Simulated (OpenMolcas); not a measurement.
**Pd²⁺ among point charges: CASSCF and CASPT2 levels and susceptibility**

How does a field of 4 point charges split the states of Pd²⁺, and what χT follows?

Program: OpenMolcas 26.06. Level of theory: state-averaged CASSCF and CASPT2, spin-orbit coupling by RASSI with atomic mean-field integrals. These are calculated values, not measurements, unless marked.

### 1 The atom as given

* Species: Pd²⁺ (palladium, Z = 46, 44 electrons)
* Basis: ANO-RCC-VDZP [6s5p3d1f], 43 functions
* Scalar Hamiltonian: DKH2, point nucleus
* Inactive shells: 1s 2s 2p 3s 3p 3d 4s 4p
* Active space: 8 electrons in 5 orbitals (4d)
* Some configurations of this space: 4d8
* Orbitals: optimised for each spin and parity, averaged over all roots

The outer shells:

4d8
```
4d [↑↓][↑↓][↑↓][↑ ][↑ ]
```

The ion sits among 4 point charges of -1 e arranged as a tetrahedron (Td), 1.87 Å from the ion.

The work runs as a chain of OpenMolcas steps in one folder; each step below is one input file. Labels, J, g values, rates, χT and fits are worked out afterwards by a script from the matrices that RASSI stores.

### 2 Basis and integrals

Contents of a.inp:

```
&GATEWAY
Coord
1

Pd 0.0 0.0 0.0
Basis=ANO-RCC-VDZP
Group=NoSym
NoMove
AngMom=0.0 0.0 0.0
AMFI
XField
4 Angstrom 0
1.079645 1.079645 1.079645 -1.000000
1.079645 -1.079645 -1.079645 -1.000000
-1.079645 1.079645 -1.079645 -1.000000
-1.079645 -1.079645 1.079645 -1.000000
&SEWARD
```

Run with:

```console
OMP_NUM_THREADS=1 MOLCAS_MEM=1689 MOLCAS_PROJECT=a pymolcas a.inp > a.log
```

Standard output:

```text
Basis set label: PD.ANO-RCC...6S5P3D1F.

      Electronic valence basis set:
      ------------------
      Associated Effective Charge  46.000000 au
      Associated Actual Charge     46.000000 au
      Nuclear Model: Point charge

      Shell  nPrim  nBasis  Cartesian Spherical Contaminant
         s      21       6        X
         p      18       5        X
         d      13       3                 X
         f       6       1                 X
                  Relativistic Douglas-Kroll-Hess integrals:
                    - DKH order of Hamiltonian: 2
                    - DKH order of Properties : 0
                  Atomic mean-field integrals
```

### 3 CASSCF: triplets, 10 roots

Contents of a.inp:

```
&RASSCF
FileOrb=start.orb
Symmetry=1
Spin=3
nActEl=8 0 0
Inactive=18
Ras2=5
CIRoot=10 10 1
SDav=10
CIMx=300
Iter=120 100
PrWF=0.3
OrbListing=Nothing
MaxOrb=0
>>> COPY $Project.JobIph JOB001
```

start.orb holds the contracted functions of the basis, ordered by shell, or the orbitals of the step before.

Standard output, cut to the lines that bear on the results:

```text
[...]
      Number of active orbitals                  5
[...]
      Spin quantum number                      1.0
[...]
      Active orbitals                            5
[...]
      Number of CSFs                            10
      Number of root(s) required                10
[...]
      Convergence after 10 iterations
[...]
      Natural orbitals and occupation numbers for root  1
      sym 1:   1.106476   1.893524   1.893524   1.106476   2.000000
      Natural orbitals and occupation numbers for root  2
      sym 1:   1.066396   1.066396   2.000000   1.933604   1.933604
      Natural orbitals and occupation numbers for root  3
      sym 1:   1.957722   1.042278   1.957722   1.042278   2.000000
::    RASSCF root number  1 Total energy:  -5043.30200917
::    RASSCF root number  2 Total energy:  -5043.30200917
::    RASSCF root number  3 Total energy:  -5043.30200917
[...]
::    RASSCF root number  7 Total energy:  -5043.28120589
::    RASSCF root number  8 Total energy:  -5043.23133639
::    RASSCF root number  9 Total energy:  -5043.23133639
::    RASSCF root number 10 Total energy:  -5043.23133639
```

### 4 CASSCF: singlets, 15 roots

Contents of a.inp:

```
&RASSCF
FileOrb=start.orb
Symmetry=1
Spin=1
nActEl=8 0 0
Inactive=18
Ras2=5
CIRoot=15 15 1
SDav=15
CIMx=300
Iter=120 100
PrWF=0.3
OrbListing=Nothing
MaxOrb=0
>>> COPY $Project.JobIph JOB002
```

Standard output, cut to the lines that bear on the results:

```text
[...]
      Number of active orbitals                  5
[...]
      Spin quantum number                      0.0
[...]
      Active orbitals                            5
[...]
      Number of CSFs                            15
      Number of root(s) required                15
[...]
      Convergence after  7 iterations
[...]
      Natural orbitals and occupation numbers for root  1
      sym 1:   1.630755   1.371368   1.608839   1.389080   1.999957
      Natural orbitals and occupation numbers for root  2
      sym 1:   1.377739   1.385134   1.614003   1.623132   1.999993
      Natural orbitals and occupation numbers for root  3
      sym 1:   1.390272   1.609949   2.000000   1.392354   1.607425
::    RASSCF root number  1 Total energy:  -5043.24344728
::    RASSCF root number  2 Total energy:  -5043.24344728
::    RASSCF root number  3 Total energy:  -5043.24344728
[...]
::    RASSCF root number 12 Total energy:  -5043.20718810
::    RASSCF root number 13 Total energy:  -5043.20638003
::    RASSCF root number 14 Total energy:  -5043.20638003
::    RASSCF root number 15 Total energy:  -5043.08411360
```

### 5 RASSI: spin-orbit coupling between the states

Contents of a.inp:

```
&RASSI
NrOfJobIphs=2 10 15
1 2 3 4 5 6 7 8 9 10
1 2 3 4 5 6 7 8 9 10 11 12 13 14 15
IphNames
JOB001
JOB002
EJob
SpinOrbit
DIPRint=1.0
SOCoupling=1000.0
Subsets=2
Property=9
'ANGMOM' 1 'ANGMOM' 2 'ANGMOM' 3 'MLTPL  1' 1 'MLTPL  1' 2 'MLTPL  1' 3
'AMFI' 1 'AMFI' 2 'AMFI' 3
SOProperty=3
'ANGMOM' 1 'ANGMOM' 2 'ANGMOM' 3
```

Standard output:

```text
SPIN-FREE ENERGIES:
  (Shifted by EMIN (a.u.) =      -5043.3020091705)

 SF State       Relative EMIN(au)   Rel lowest level(eV)    D:o, cm**(-1)      L_eff

     1             0.0000000000        0.0000000000              0.0000         3.0
     2             0.0000000000        0.0000000000              0.0000         3.0
     3             0.0000000000        0.0000000000              0.0000         3.0
     4             0.0094461512        0.2570428691           2073.1906         3.0
     5             0.0094461512        0.2570428691           2073.1906         3.0
     6             0.0094461512        0.2570428691           2073.1906         3.0
     7             0.0208032802        0.5660860931           4565.7923         3.0
    11             0.0585618949        1.5935503403          12852.8503         2.1
    12             0.0585618949        1.5935503403          12852.8503         2.1
    13             0.0585618949        1.5935503403          12852.8503         2.1
    14             0.0613272032        1.6687982145          13459.7653         2.3
    15             0.0613272032        1.6687982145          13459.7653         2.3
    10             0.0706727803        1.9231043211          15510.8824         1.0
     8             0.0706727803        1.9231043211          15510.8824         1.0
     9             0.0706727803        1.9231043211          15510.8824         1.0
    16             0.0884165144        2.4059359236          19405.1819         3.9
    17             0.0884165144        2.4059359236          19405.1819         3.9
    18             0.0884165144        2.4059359236          19405.1819         3.9
    19             0.0932905555        2.5385653384          20474.9103         4.0
    20             0.0932905555        2.5385653384          20474.9103         4.0
    21             0.0932905555        2.5385653384          20474.9103         4.0
    22             0.0948210665        2.5802126648          20810.8186         4.0
    23             0.0956291447        2.6022015920          20988.1713         3.8
    24             0.0956291447        2.6022015920          20988.1713         3.8
    25             0.2178955718        5.9292405664          47822.5503         0.1
     Dipole printing threshold changed to   1.00000000E+00

++ Dipole transition strengths (spin-free states):
   -----------------------------------------------
     for osc. strength at least  1.00000000E+00

  ( Max oscillator strength is only    5.7531861875184801E-006 )
--
Eigenvalues of complex Hamiltonian:
   -----------------------------------
  (Shifted by EMIN (a.u.) =      -5043.3020091705)

 SO State       Relative EMIN(au)   Rel lowest level(eV)    D:o, cm**(-1)     J-value

     1            -0.0112267187        0.0000000000              0.0000         3.2
     2            -0.0088442190        0.0648311202            522.8982         3.6
     3            -0.0088442190        0.0648311202            522.8982         2.9
     4            -0.0088442190        0.0648311202            522.8982         2.8
     5            -0.0061652583        0.1377293561           1110.8622         2.8
     6            -0.0061652583        0.1377293561           1110.8622         3.4
     7            -0.0014517881        0.2659894127           2145.3493         2.9
     8            -0.0014517881        0.2659894127           2145.3493         2.9
     9            -0.0014517881        0.2659894127           2145.3493         3.2
    10             0.0095094101        0.5642588107           4551.0542         2.3
    11             0.0095094101        0.5642588107           4551.0542         2.3
    12             0.0095094101        0.5642588107           4551.0542         2.3
    13             0.0106097435        0.5942004088           4792.5495         2.2
    14             0.0106097435        0.5942004088           4792.5495         2.2
    15             0.0106097435        0.5942004088           4792.5495         2.8
    16             0.0130533101        0.6606932425           5328.8504         2.4
    17             0.0162946090        0.7488934782           6040.2333         1.2
    18             0.0162946090        0.7488934782           6040.2333         2.0
    19             0.0250346606        0.9867223984           7958.4529         2.0
    20             0.0250346606        0.9867223984           7958.4529         1.6
    21             0.0250346606        0.9867223984           7958.4529         2.0
    22             0.0547788622        1.7961033581          14486.5506         1.2
    23             0.0547788622        1.7961033581          14486.5506         2.0
    24             0.0550231129        1.8027497570          14540.1574         1.1
    25             0.0550231129        1.8027497570          14540.1574         1.8
    26             0.0550231129        1.8027497570          14540.1574         1.8
    27             0.0741510361        2.3232470637          18738.2513         1.5
    28             0.0741510361        2.3232470638          18738.2513         1.8
    29             0.0741510361        2.3232470637          18738.2513         1.6
    30             0.0742290983        2.3253712450          18755.3839         0.6
    31             0.0742290983        2.3253712450          18755.3839         0.6
    32             0.0742290983        2.3253712450          18755.3839         1.0
    33             0.0753763099        2.3565884621          19007.1678         2.1
    34             0.0753763099        2.3565884621          19007.1678         1.5
    35             0.0755806079        2.3621476952          19052.0060         0.1
    36             0.0892413483        2.7338753773          22050.1920         2.9
    37             0.0892413483        2.7338753773          22050.1920         3.0
    38             0.0892413483        2.7338753773          22050.1920         3.4
    39             0.0938077053        2.8581322807          23052.3915         2.2
    40             0.0938077053        2.8581322807          23052.3915         3.4
    41             0.0938077053        2.8581322807          23052.3915         3.8
Weights of the five most important spin-orbit-free states for each spin-orbit state.

 SO State  Total energy (au)           Spin-free states, spin, and weights
 -------------------------------------------------------------------------------------------------------
    1        -0.011227       2 1.0  0.3317    3 1.0  0.3317    1 1.0  0.3317   22 0.0  0.0046    9 1.0  0.0000
    2        -0.008844       3 1.0  0.3936    2 1.0  0.3386    1 1.0  0.1011    6 1.0  0.0718    5 1.0  0.0505
    3        -0.008844       1 1.0  0.3868    3 1.0  0.3064    2 1.0  0.1401    6 1.0  0.0724    4 1.0  0.0575
    4        -0.008844       2 1.0  0.3546    1 1.0  0.3454    3 1.0  0.1333    5 1.0  0.0795    4 1.0  0.0648
    5        -0.006165       3 1.0  0.2784    4 1.0  0.2141    5 1.0  0.1558    2 1.0  0.1444    1 1.0  0.1318
    6        -0.006165       1 1.0  0.2379    2 1.0  0.2253    6 1.0  0.2238    5 1.0  0.1364    3 1.0  0.0913
    7        -0.001452       3 1.0  0.2363    6 1.0  0.1857    5 1.0  0.1332    2 1.0  0.1285    1 1.0  0.1170
    8        -0.001452       3 1.0  0.2207    6 1.0  0.1860    1 1.0  0.1366    2 1.0  0.1246    4 1.0  0.1155
    9        -0.001452       2 1.0  0.2288    1 1.0  0.2282    4 1.0  0.2034    5 1.0  0.1684    7 1.0  0.0975
   10         0.009509       3 1.0  0.2621    7 1.0  0.1929    5 1.0  0.1457    6 1.0  0.1450    2 1.0  0.1218
   11         0.009509       7 1.0  0.1929    1 1.0  0.1794    3 1.0  0.1742    4 1.0  0.1456    2 1.0  0.1379
   12         0.009509       2 1.0  0.2318    1 1.0  0.2044    7 1.0  0.1929    4 1.0  0.1452    5 1.0  0.1333
```

These steps: 5.6 s of run time, 1 thread, shared host.

Spin-free states, with their symmetry labels:

```tsv
state	degeneracy	E (cm-1)	free-ion L (%)
3T1	3	0	F (100)
3T2	3	2073	F (100)
3A2	1	4566	F (100)
1T2	3	12853	D (97)
1E	2	13460	D (89)
3T1	3	15511	P (100)
1T2	3	19405	G (97)
1T1	3	20475	G (100)
1A1	1	20811	G (99)
1E	2	20988	G (89)
1A1	1	47823	S (99)
```

With spin-orbit coupling:

| E (cm-1) | Degeneracy | Label | 2S+1 |
| --- | --- | --- | --- |
| 0.0 | 1 | A1 | 3 |
| 522.9 | 3 | T1 | 3 |
| 1111 | 2 | E | 3 |
| 2145 | 3 | T2 | 3 |
| 4551 | 3 | T2 | 3 |
| 4793 | 3 | T1 | 3 |
| 5329 | 1 | A2 | 3 |
| 6040 | 2 | E | 3 |
| 7958 | 3 | T2 | 3 |
| 14487 | 2 | E | 1 |
| 14540 | 3 | T2 | 1 |
| 18738 | 3 | T2 | 3 |
| 18755 | 3 | T1 | 3 |
| 19007 | 2 | E | 3 |
| 19052 | 1 | A1 | 3 |
| 22050 | 3 | T2 | 1 |
| 23052 | 3 | T1 | 1 |
| 23396 | 1 | A1 | 1 |
| 23707 | 2 | E | 1 |
| 50760 | 1 | A1 | 1 |

Powder χT (cm³ K/mol): 0.02 at 2 K, 0.05 at 5 K, 0.10 at 10 K, 0.21 at 20 K, 0.52 at 50 K, 1.05 at 100 K, 1.54 at 150 K, 1.98 at 200 K, 2.32 at 250 K, 2.57 at 300 K.

A ligand-field fit to the states below 45000 cm-1 gives 10Dq = -2437 cm-1, B = 924 cm-1 and C = 3685 cm-1 (C/B = 3.99), with a deviation of 49 cm-1.

### 6 CASPT2: IPEA 0.25, imaginary shift 0.1 (closed shells correlated: 4s 4p)

Contents of a.inp:

```
>>> COPY JOB001 $Project.JobIph
&CASPT2
Multistate=10 1 2 3 4 5 6 7 8 9 10
NoMult
Frozen=14
IPEA=0.25
Imaginary=0.1
MaxIter=60
WThr=0.0 0.3 0.05
PrWF=0.5
NoMix
>>> COPY JOB002 $Project.JobIph
&CASPT2
Multistate=15 1 2 3 4 5 6 7 8 9 10 11 12 13 14 15
NoMult
Frozen=14
IPEA=0.25
Imaginary=0.1
MaxIter=60
WThr=0.0 0.3 0.05
PrWF=0.5
NoMix
```

Standard output, cut to the lines that bear on the results:

```text
[...]
      Active orbitals                            5
[...]
      E2 (Variational):          -0.3477538280
      Total energy:           -5043.6497629985
[...]
::    CASPT2 Root  1     Total energy:  -5043.64976300
::    CASPT2 Root  2     Total energy:  -5043.64916556
[...]
::    CASPT2 Root 12     Total energy:  -5043.56511295
::    CASPT2 Root 13     Total energy:  -5043.56232732
::    CASPT2 Root 14     Total energy:  -5043.56231673
::    CASPT2 Root 15     Total energy:  -5043.46263338
```

Time for this run: 2.3 s (1 thread, shared host).

SS-CASPT2: lowest energy less the reference's lowest, -0.3473 hartree; reference weights 0.923 to 0.932.

States without spin-orbit coupling:

```tsv
state	degeneracy	E (cm-1)	free-ion L (%)
3T1	3	0	F (100)
3T2	3	1779	F (100)
3A2	1	5083	F (100)
1T2	3	10130	D (97)
1E	2	11084	D (89)
3T1	3	13430	P (100)
1T2	3	17146	G (97)
1A1	1	18476	G (99)
1T1	3	18748	G (100)
1E	2	19088	G (89)
1A1	1	40967	S (99)
```

With spin-orbit coupling:

```csv
E (cm-1),Degeneracy,Label,2S+1
0,1,A1,3
480,3,T1,3
970,2,E,3
2060,3,T2,3
4460,3,T2,3
4560,3,T1,3
5050,1,A2,3
5760,2,E,3
7970,3,T2,3
12350,2,E,1
12400,3,T2,1
16500,3,T2,3
16690,3,T1,3
16860,2,E,3
16900,1,A1,3
19830,3,T2,1
21090,1,A1,1
21350,3,T1,1
21830,2,E,1
44000,1,A1,1
```

Powder χT (cm³ K/mol): 0.02 at 2 K, 0.06 at 5 K, 0.12 at 10 K, 0.23 at 20 K, 0.58 at 50 K, 1.15 at 100 K, 1.69 at 150 K, 2.13 at 200 K, 2.47 at 250 K, 2.71 at 300 K.

A ligand-field fit to the states below 45000 cm-1 gives 10Dq = -3026 cm-1, B = 821 cm-1 and C = 3068 cm-1 (C/B = 3.74), with a deviation of 419 cm-1.

### 7 The methods side by side

A. CASSCF
B. SS-CASPT2, IPEA 0.25, imaginary shift 0.1 (closed shells correlated: 4s 4p)

```tsv
method	ground state	first state of that spin (cm-1)	first gap with spin-orbit (cm-1)	χT at 300 K
A	3T1	3T2 2073	522.9	2.57
B	3T1	3T2 1779	475.9	2.71
```

### 8 Summary of results

```
                                            quantity                                                                        value
                                              method  SS-CASPT2, IPEA 0.25, imaginary shift 0.1 (closed shells correlated: 4s 4p)
                              spin-free ground state                                              3T1, 3-fold in its orbital part
first state of the same spin within the active space                                                             3T2 at 1780 cm⁻¹
                                        lowest level                                                                    1-fold A1
                                          next level                                                                   475.9 cm⁻¹
                                         χT at 300 K                                                               2.71 cm³ K/mol
                           effective moment at 300 K                                                                      4.66 μB
```

Cost by method:

```tsv
method	time of its own steps	time with the reference
A. CASSCF	5.6 s	5.6 s
B. SS-CASPT2, IPEA 0.25, imaginary shift 0.1, +4s 4p	2.3 s	7.8 s
```

Times are of one thread on a shared host.

**Reading.** The spin-free ground state (3T1) comes to 100 % from free-ion F terms and keeps the highest spin of the shell. χT at 300 K is 2.71, against 1.00 cm³ K/mol for the spin alone, so orbital moment adds to it. A ligand-field fit to the states below 45000 cm-1 gives 10Dq = -3026 cm-1, B = 821 cm-1 and C = 3068 cm-1 (C/B = 3.74), with a deviation of 419 cm-1. CASPT2 does not keep the components of a term degenerate, and the means are used. The field of point charges can differ much from that of real complexes. This is an electrostatic model: the charges have no orbitals.

Of two timed runs behind this, the shorter needed 2.3 s of wall time and the longer 5.6 s, on one thread (processor not recorded).
